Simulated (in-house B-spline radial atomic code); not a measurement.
**Cf²⁺: ionisation energy by several methods**

Wanted: one ionisation energy, Cf²⁺ to configuration [Rn] 5f9, up the ladder of functionals.

Method: Dirac-Coulomb, several functionals, exact exchange averaged over the configuration; spherical all-electron atom at the radial basis limit. Code: in-house B-spline radial atomic code version 1.

## (1) The atom as given

| Property | Result |
| --- | --- |
| element | californium (Z = 98) |
| charge | +2 |
| electrons | 96 |
| configuration | [Rn] 5f10 |
| nucleus | Fermi, rms radius 5.843 fm |

Outer shells as boxes (Hund's rule):

[Rn] 5f10
```
[Rn] core
5f [↑↓][↑↓][↑↓][↑ ][↑ ][↑ ][↑ ]
```

The boxes only draw the filling; these runs are spin-restricted and spherical.

## (2) BHandHLYP

Settings, as recorded:

```ini
Z = 98
electrons = 96.0
configuration = [Rn] 5f10
hamiltonian = dirac
method = bhandhlyp
spin_polarised = False
nucleus = fermi
rms_radius = 5.843482606682491
mass_number = 251
atomic_mass = 251.079587171
speed_of_light = 137.035999084
exact_exchange = averaged over the configuration
```

The run is started by

```bash
$ python run_scf.py task.json out
```

task.json lists these runs, among others, and the program works through them in turn.

Main fields of the result record, rounded:

```text
status: converged
scf [iteration, energy, orbital gradient]:
  - [1, -33043.7250614, 2.16]
  - [2, -33056.9440503, 0.754]
  - [3, -33069.3188519, 0.177]
  - [4, -33070.0698414, 0.0551]
  - [5, -33070.1552668, 0.0333]
  - [6, -33070.1691501, 0.00424]
  - [7, -33070.1691302, 0.00256]
  - [8, -33070.1694195, 0.000764]
  - [9, -33070.1694426, 6.8e-05]
  - [10, -33070.1694427, 5.7e-06]
  - [11, -33070.1694427, 2.41e-07]
energy [hartree]: {"total": -33070.1694428, "kinetic": 41957.5184022, "nuclear": -86673.6720505, "coulomb": 12179.6484812, "exact_exchange": -260.821354026, "xc": -272.842921639}
breit [hartree]: {"gaunt": 53.08971, "retardation": -5.554196, "frequency_dependence": -1.360564}
qed [hartree]: {"self_energy": 44.90183, "uehling": -12.40363, "wichmann_kroll": 0.7062809}
recoil [hartree]: 0.03963861
total_with_corrections [hartree]: -32990.7503698
orbitals [hartree, bohr; first row names the columns]:
  - ["name", "occ", "eps", "<r>", "<r^2>", "<1/r>", "r_max", "density_at_nucleus", "small_component", "breit_shift", "self_energy", "hyperfine_A/g_I (MHz)"]
  - ["1s1/2", 2.0, -4981.769, 0.012402, 0.0002181, 137.74, 0.0072141, 3489800.0, 0.14775, 23.501, 16.74, 618530000.0]
  - ["2s1/2", 2.0, -957.61302, 0.051155, 0.0031759, 35.363, 0.043968, 634130.0, 0.035299, 3.3253, 2.9117, 103350000.0]
  - ["2p1/2", 2.0, -925.71602, 0.041031, 0.0021549, 35.365, 0.030777, 84716.0, 0.03552, 5.2832, 0.50961, 35715000.0]
  - ["2p3/2", 4.0, -732.07281, 0.052096, 0.003311, 24.524, 0.040502, "-", 0.029196, 3.1732, 0.38205, 1983200.0]
  - ["3s1/2", 2.0, -248.58569, 0.13356, 0.020589, 12.771, 0.12453, 153040.0, 0.012237, 0.81234, 0.69392, 24612000.0]
  - ["3p1/2", 2.0, -233.86807, 0.12498, 0.018367, 12.686, 0.1148, 23074.0, 0.012212, 1.2121, 0.14893, 8799000.0]
  - ["3p3/2", 4.0, -188.30418, 0.14476, 0.024395, 9.814, 0.13391, "-", 0.010354, 0.74765, 0.11005, 488800.0]
  - ["3d3/2", 4.0, -165.241, 0.12443, 0.018179, 9.7077, 0.10251, "-", 0.01023, 0.66692, 0.00088827, 259220.0]
  - ["3d5/2", 6.0, -156.38252, 0.13016, 0.019764, 9.1681, 0.1075, "-", 0.0097833, 0.52026, 0.019599, 95152.0]
  - ["4s1/2", 2.0, -66.860054, 0.28864, 0.094202, 5.4741, 0.27636, 42551.0, 0.0045393, 0.2342, 0.19168, 6820600.0]
  - ["4p1/2", 2.0, -60.039572, 0.28589, 0.093184, 5.367, 0.27172, 6432.3, 0.0044422, 0.33174, 0.039959, 2398700.0]
  - ["4p3/2", 4.0, -47.712151, 0.32337, 0.11882, 4.3969, 0.30772, "-", 0.0037505, 0.199, 0.029456, 132750.0]
  - ["4d3/2", 4.0, -36.913756, 0.31779, 0.11634, 4.2193, 0.2947, "-", 0.0035283, 0.16249, 0.00085494, 65541.0]
  - ["4d5/2", 6.0, -34.694399, 0.32873, 0.12425, 4.0295, 0.30485, "-", 0.0033618, 0.12497, 0.0053613, 23908.0]
  - ["5s1/2", 2.0, -15.923989, 0.59213, 0.39205, 2.4586, 0.56568, 11344.0, 0.0015267, 0.06445, 0.05101, 1816700.0]
  - ["5p1/2", 2.0, -13.104267, 0.61144, 0.41995, 2.3479, 0.57826, 1634.9, 0.0014275, 0.084592, 0.01006, 606160.0]
  - ["5p3/2", 4.0, -9.9832185, 0.69037, 0.53507, 1.983, 0.65016, "-", 0.0011741, 0.048875, 0.0072541, 32816.0]
  - ["4f5/2", 6.0, -20.460435, 0.31287, 0.1139, 3.7792, 0.25576, "-", 0.0030082, 0.086425, -0.0010633, 12348.0]
  - ["4f7/2", 8.0, -19.855755, 0.31814, 0.11761, 3.7081, 0.26015, "-", 0.0029394, 0.069123, 0.00087359, 6510.0]
  - ["5d3/2", 4.0, -5.8025712, 0.76036, 0.65707, 1.7611, 0.69168, "-", 0.00096041, 0.033202, 0.00020551, 13673.0]
  - ["5d5/2", 6.0, -5.3313339, 0.78821, 0.70607, 1.6856, 0.71498, "-", 0.00090148, 0.024988, 0.0011199, 4911.9]
  - ["6s1/2", 2.0, -2.7987039, 1.3168, 1.9414, 1.0197, 1.1969, 2236.8, 0.00036408, 0.012901, 0.010053, 358130.0]
  - ["6p1/2", 2.0, -1.926061, 1.4602, 2.4019, 0.90947, 1.2959, 275.28, 0.00029544, 0.014208, 0.0016898, 101940.0]
  - ["6p3/2", 4.0, -1.4201657, 1.7232, 3.3493, 0.74754, 1.5065, "-", 0.0002087, 0.0070085, 0.0010433, 4726.0]
  - ["5f5/2", 4.2857, -0.84021744, 1.1522, 1.6336, 1.1629, 0.86324, "-", 0.00046367, 0.0085627, -0.0001105, 1300.6]
  - ["5f7/2", 5.7143, -0.77847754, 1.1944, 1.7676, 1.1251, 0.88149, "-", 0.0004378, 0.0063795, 8.9615e-05, 660.0]
sum_r [bohr^k]: {"-1": 884.6724, "1": 50.05018, "2": 53.89114}
density_at_nucleus [bohr^-3]: 8898506.0
ionisation_energy [hartree]: 0.877626158
ionisation_energy_with_corrections [hartree]: 0.8819768
```

Wall time 6.2 s (1 thread, shared host).

The run also solves the next ion with the same method; the record keeps the difference, ionisation_energy.

## (3) B97-1

Changes to the settings of step 2:

```diff
@@ -4,3 +4,3 @@
 hamiltonian = dirac
-method = bhandhlyp
+method = b97_1
 spin_polarised = False
```

Results of the run:

```text
status: converged
scf [iteration, energy, orbital gradient]:
  - [1, -33046.1769951, 2.13]
  - [2, -33058.2999713, 0.789]
  - [3, -33071.796439, 0.169]
  - [4, -33072.5437756, 0.0528]
  - [5, -33072.6274534, 0.0352]
  - [6, -33072.6453184, 0.00525]
  - [7, -33072.6451583, 0.00364]
  - [8, -33072.6457797, 0.000721]
  - [9, -33072.6458023, 1.94e-05]
  - [10, -33072.6458023, 2.1e-06]
  - [11, -33072.6458023, 1.19e-07]
energy [hartree]: {"total": -33072.6458023, "kinetic": 41968.9313188, "nuclear": -86685.4935471, "coulomb": 12180.4107438, "exact_exchange": -109.538933504, "xc": -426.955384277}
breit [hartree]: {"gaunt": 53.10252, "retardation": -5.555934, "frequency_dependence": -1.356023}
qed [hartree]: {"self_energy": 44.92375, "uehling": -12.41199, "wichmann_kroll": 0.7065777}
recoil [hartree]: 0.03961735
total_with_corrections [hartree]: -32993.1972822
orbitals [hartree, bohr; first row names the columns]:
  - ["name", "occ", "eps", "<r>"]
  - ["1s1/2", 2.0, -4971.9879, 0.012403]
  - ["2s1/2", 2.0, -953.6353, 0.051164]
  - ["2p1/2", 2.0, -922.42768, 0.041018]
  - ["2p3/2", 4.0, -728.91742, 0.052093]
  - ["3s1/2", 2.0, -246.58507, 0.13361]
  - ["3p1/2", 2.0, -232.11225, 0.12498]
  - ["3p3/2", 4.0, -186.70604, 0.14479]
  - ["3d3/2", 4.0, -163.91605, 0.1244]
  - ["3d5/2", 6.0, -155.06726, 0.13014]
  - ["4s1/2", 2.0, -65.784163, 0.28873]
  - ["4p1/2", 2.0, -59.082074, 0.28588]
  - ["4p3/2", 4.0, -46.834399, 0.32382]
  - ["4d3/2", 4.0, -36.21392, 0.31809]
  - ["4d5/2", 6.0, -34.012346, 0.32911]
  - ["5s1/2", 2.0, -15.4996, 0.59084]
  - ["5p1/2", 2.0, -12.74714, 0.60983]
  - ["5p3/2", 4.0, -9.632653, 0.69001]
  - ["4f5/2", 6.0, -20.014164, 0.31302]
  - ["4f7/2", 8.0, -19.412007, 0.31831]
  - ["5d3/2", 4.0, -5.5782226, 0.75918]
  - ["5d5/2", 6.0, -5.1125757, 0.78721]
  - ["6s1/2", 2.0, -2.6726093, 1.3099]
  - ["6p1/2", 2.0, -1.8440092, 1.4564]
  - ["6p3/2", 4.0, -1.3516393, 1.7197]
  - ["5f5/2", 4.2857, -0.75879505, 1.1574]
  - ["5f7/2", 5.7143, -0.69807867, 1.1997]
sum_r [bohr^k]: {"-1": 884.7935, "1": 50.05705, "2": 53.91916}
ionisation_energy [hartree]: 0.906078144
ionisation_energy_with_corrections [hartree]: 0.910306395
```

Wall time 6.7 s (1 thread, shared host).

## (4) CAM-B3LYP

Changes to the settings of step 3:

```diff
@@ -4,3 +4,3 @@
 hamiltonian = dirac
-method = b97_1
+method = camb3lyp
 spin_polarised = False
```

Results of the run:

```text
status: converged
scf [iteration, energy, orbital gradient]:
  - [1, -33048.1237817, 2.09]
  - [2, -33060.6185738, 0.773]
  - [3, -33073.7212883, 0.172]
  - [4, -33074.4773526, 0.0558]
  - [5, -33074.5639071, 0.0351]
  - [6, -33074.5799839, 0.00447]
  - [7, -33074.5799461, 0.00261]
  - [8, -33074.5802481, 0.000741]
  - [9, -33074.5802705, 4.21e-05]
  - [10, -33074.5802706, 5.61e-06]
  - [11, -33074.5802706, 2.45e-07]
energy [hartree]: {"total": -33074.5802706, "kinetic": 41974.1189605, "nuclear": -86689.8466787, "coulomb": 12179.3715208, "exact_exchange": -106.935588749, "xc": -431.288484477}
breit [hartree]: {"gaunt": 53.11339, "retardation": -5.557269, "frequency_dependence": -1.356303}
qed [hartree]: {"self_energy": 44.92713, "uehling": -12.41292, "wichmann_kroll": 0.7066535}
recoil [hartree]: 0.03961541
total_with_corrections [hartree]: -32995.1199659
orbitals [hartree, bohr; first row names the columns]:
  - ["name", "occ", "eps", "<r>"]
  - ["1s1/2", 2.0, -4972.0736, 0.012403]
  - ["2s1/2", 2.0, -953.53285, 0.051161]
  - ["2p1/2", 2.0, -922.45486, 0.04101]
  - ["2p3/2", 4.0, -728.86234, 0.052088]
  - ["3s1/2", 2.0, -246.5469, 0.1336]
  - ["3p1/2", 2.0, -232.1081, 0.12496]
  - ["3p3/2", 4.0, -186.68701, 0.14477]
  - ["3d3/2", 4.0, -163.90725, 0.12439]
  - ["3d5/2", 6.0, -155.05681, 0.13013]
  - ["4s1/2", 2.0, -65.817073, 0.2887]
  - ["4p1/2", 2.0, -59.122241, 0.28585]
  - ["4p3/2", 4.0, -46.8785, 0.32376]
  - ["4d3/2", 4.0, -36.260039, 0.31808]
  - ["4d5/2", 6.0, -34.059914, 0.32909]
  - ["5s1/2", 2.0, -15.556621, 0.59083]
  - ["5p1/2", 2.0, -12.80863, 0.60981]
  - ["5p3/2", 4.0, -9.6986171, 0.68992]
  - ["4f5/2", 6.0, -20.065541, 0.31306]
  - ["4f7/2", 8.0, -19.463887, 0.31835]
  - ["5d3/2", 4.0, -5.6476149, 0.75923]
  - ["5d5/2", 6.0, -5.1827388, 0.78721]
  - ["6s1/2", 2.0, -2.7459596, 1.3128]
  - ["6p1/2", 2.0, -1.9102199, 1.4581]
  - ["6p3/2", 4.0, -1.4167998, 1.7245]
  - ["5f5/2", 4.2857, -0.82609705, 1.1587]
  - ["5f7/2", 5.7143, -0.76527518, 1.202]
sum_r [bohr^k]: {"-1": 884.8378, "1": 50.10336, "2": 54.13046}
ionisation_energy [hartree]: 0.903852672
ionisation_energy_with_corrections [hartree]: 0.908061469
```

Wall time 34 s (1 thread, shared host).

## (5) PBE0

Changes to the settings of step 4:

```diff
@@ -4,3 +4,3 @@
 hamiltonian = dirac
-method = camb3lyp
+method = pbe0
 spin_polarised = False
```

Results of the run:

```text
status: converged
scf [iteration, energy, orbital gradient]:
  - [1, -33045.9144719, 2.12]
  - [2, -33058.2078244, 0.783]
  - [3, -33071.5108707, 0.172]
  - [4, -33072.2571504, 0.0545]
  - [5, -33072.3417887, 0.035]
  - [6, -33072.3587608, 0.00482]
  - [7, -33072.3586463, 0.00318]
  - [8, -33072.3591166, 0.000737]
  - [9, -33072.3591401, 2.69e-05]
  - [10, -33072.3591402, 2.91e-06]
  - [11, -33072.3591402, 1.65e-07]
energy [hartree]: {"total": -33072.3591401, "kinetic": 41968.0106025, "nuclear": -86684.4482126, "coulomb": 12180.2468644, "exact_exchange": -130.408636301, "xc": -405.759758158}
breit [hartree]: {"gaunt": 53.10297, "retardation": -5.555855, "frequency_dependence": -1.356942}
qed [hartree]: {"self_energy": 44.91979, "uehling": -12.41033, "wichmann_kroll": 0.7065454}
recoil [hartree]: 0.0396213
total_with_corrections [hartree]: -32992.9133389
orbitals [hartree, bohr; first row names the columns]:
  - ["name", "occ", "eps", "<r>"]
  - ["1s1/2", 2.0, -4973.5777, 0.012403]
  - ["2s1/2", 2.0, -954.17963, 0.051161]
  - ["2p1/2", 2.0, -922.91152, 0.041017]
  - ["2p3/2", 4.0, -729.34406, 0.052091]
  - ["3s1/2", 2.0, -246.86153, 0.13359]
  - ["3p1/2", 2.0, -232.35913, 0.12497]
  - ["3p3/2", 4.0, -186.91767, 0.14477]
  - ["3d3/2", 4.0, -164.08187, 0.1244]
  - ["3d5/2", 6.0, -155.2318, 0.13014]
  - ["4s1/2", 2.0, -65.959899, 0.28868]
  - ["4p1/2", 2.0, -59.23575, 0.28586]
  - ["4p3/2", 4.0, -46.978399, 0.32364]
  - ["4d3/2", 4.0, -36.322037, 0.31799]
  - ["4d5/2", 6.0, -34.118416, 0.32898]
  - ["5s1/2", 2.0, -15.558109, 0.59126]
  - ["5p1/2", 2.0, -12.79582, 0.61033]
  - ["5p3/2", 4.0, -9.6901028, 0.69004]
  - ["4f5/2", 6.0, -20.076523, 0.313]
  - ["4f7/2", 8.0, -19.474386, 0.31828]
  - ["5d3/2", 4.0, -5.6144644, 0.75933]
  - ["5d5/2", 6.0, -5.1492539, 0.7872]
  - ["6s1/2", 2.0, -2.6897614, 1.3117]
  - ["6p1/2", 2.0, -1.8557816, 1.4581]
  - ["6p3/2", 4.0, -1.363985, 1.7198]
  - ["5f5/2", 4.2857, -0.7727419, 1.1563]
  - ["5f7/2", 5.7143, -0.71197757, 1.1984]
sum_r [bohr^k]: {"-1": 884.7826, "1": 50.05194, "2": 53.89144}
ionisation_energy [hartree]: 0.905068174
ionisation_energy_with_corrections [hartree]: 0.90933496
```

It took 6.1 s on 1 thread, shared host.

## (6) Results

| method | rung | total energy (hartree) | ΔSCF (eV) | with Breit, QED, recoil (eV) | −ε highest (eV) | corrected ΔSCF less tabulated (eV) |
| --- | --- | --- | --- | --- | --- | --- |
| BHandHLYP | global hybrid | -33070.1694 | 23.881 | 24.000 | 21.183 (5f7/2) | +1.600 |
| B97-1 | global hybrid | -33072.6458 | 24.656 | 24.771 | 18.996 (5f7/2) | +2.371 |
| PBE0 | global hybrid | -33072.3591 | 24.628 | 24.744 | 19.374 (5f7/2) | +2.344 |
| CAM-B3LYP | range-separated hybrid | -33074.5803 | 24.595 | 24.710 | 20.824 (5f7/2) | +2.310 |

Tables give 22.4 ± 0.4 eV (semi-empirical; NIST Atomic Spectra Database) for the ionisation energy. BHandHLYP misses by +1.600 eV, the least, and B97-1 by +2.371 eV (11 %), the most. Open shells are averaged (over orientations, and over spins where the run is restricted), while tables refer to the lowest levels.

What each method cost (CPU seconds, one thread, shared host; runs marked * also made radial tables):

| method | CPU time | miss (eV) |
| --- | --- | --- |
| PBE0 | 6.1 s | +2.344 |
| BHandHLYP | 6.1 s | +1.600 |
| B97-1 | 6.7 s | +2.371 |
| CAM-B3LYP | 34 s | +2.310 |
